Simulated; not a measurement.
# GePt: energy landscapes, part 3 of 4

Aim: for GePt, break the symmetry and see whether a relaxation comes back.

DFT PBEsol, scalar-relativistic, plane waves, PAW.

## (6) The disturbance

All atoms moved at random, sigma 0.05 Å a component, cell strained at random, sigma 0.03. Displacements in the unstrained cell, with the mean shift removed:

```
atom  ux (Å)  uy (Å)  uz (Å)
 Ge1  -0.026  -0.034  -0.063
 Ge2   0.046   0.112   0.035
 Ge3  -0.030   0.003  -0.009
 Ge4  -0.023  -0.032  -0.081
 Pt5  -0.001   0.034  -0.026
 Pt6  -0.002  -0.067   0.035
 Pt7   0.054  -0.003   0.003
 Pt8  -0.018  -0.013   0.106
```

Strain (xx, yy, zz, yz, xz, xy; engineering shear): (-0.0340, 0.0344, 0.0046, 0.0565, -0.0165, -0.0026).

## (7) Single point of the disturbed structure

input.yaml reads:

```yaml
crystal:
  lattice:
    - [5.5455124997, -0.0074904771, -0.0474707865]
    - [-0.0048282897, 3.8274546194, 0.1045869623]
    - [-0.0503802447, 0.1721977825, 6.1204021356]
  atoms:
    - { symbol: Ge, position: [0.8105699948, 0.740766543, 0.5776273996] }
    - { symbol: Ge, position: [0.1928141323, 0.2803912708, 0.4177610862] }
    - { symbol: Ge, position: [0.679676708, 0.2507832095, 0.0866088149] }
    - { symbol: Ge, position: [0.3112301095, 0.7413111812, 0.8987345644] }
    - { symbol: Pt, position: [0.9989993154, 0.7591605495, 0.186875256] }
    - { symbol: Pt, position: [0.0003844029, 0.2319217581, 0.8145541813] }
    - { symbol: Pt, position: [0.5102315647, 0.2490562132, 0.6916363267] }
    - { symbol: Pt, position: [0.4960937724, 0.7466092748, 0.3262023709] }
basis:
  ecutwfc: 420
kpoints:
  mp_grid: { grid: [6, 10, 6] }
hamiltonian:
  xc: pbesol
scf:
  occupations: { method: gaussian, width: 0.15 }
output:
  forces: true
  stress: true
  eigenvalues: true
```

The run is started by

```
$ dft run input.yaml --threads 2 --pin off --max-ram 5120MiB --backend cpu --events-out ev --progress --plain --runs-dir out
```

The program printed (excerpt; [...] marks lines left out):

```text
Warning: RAYON_NUM_THREADS=2 ignored (pool sized by the plan → 2); use --threads N
[...]
Pseudopotentials: kind: paw
Pseudopotential: Ge, paw, valence charge 14, recommended cutoff 420 eV (normal), Ge.paw
Pseudopotential: Pt, paw, valence charge 18, recommended cutoff 420 eV (normal), Pt.paw
Functional definition: PBEsol
[...]
Crystal: 8 atoms, lattice volume = 129.798 Å³
[...]
  atom   5  Pt    -0.00002842     0.05065664     0.31892704
  atom   6  Pt     0.23508546     0.30667458    -0.76566487
  atom   7  Pt    -0.33465471    -0.21512032     0.52330080
  atom   8  Pt    -0.48218518     0.52043160    -1.84505782
[...]
--- Stress (GPa, compression-positive) ---
        6.314821       0.191564       3.479840
        0.191564      -3.010735      -4.958200
        3.479840      -4.958199       2.733218
  P = ⅓ Tr σ = 2.0124 GPa (20.124 kbar)
--- Band table (eV; the first three rows and the last of 184) ---
[...]
```

It took 45 s on 2 threads of Intel Xeon 6975P-C (Granite Rapids), shared host; peak memory 1.4 GiB.

(Continued in part 4 of 4.)
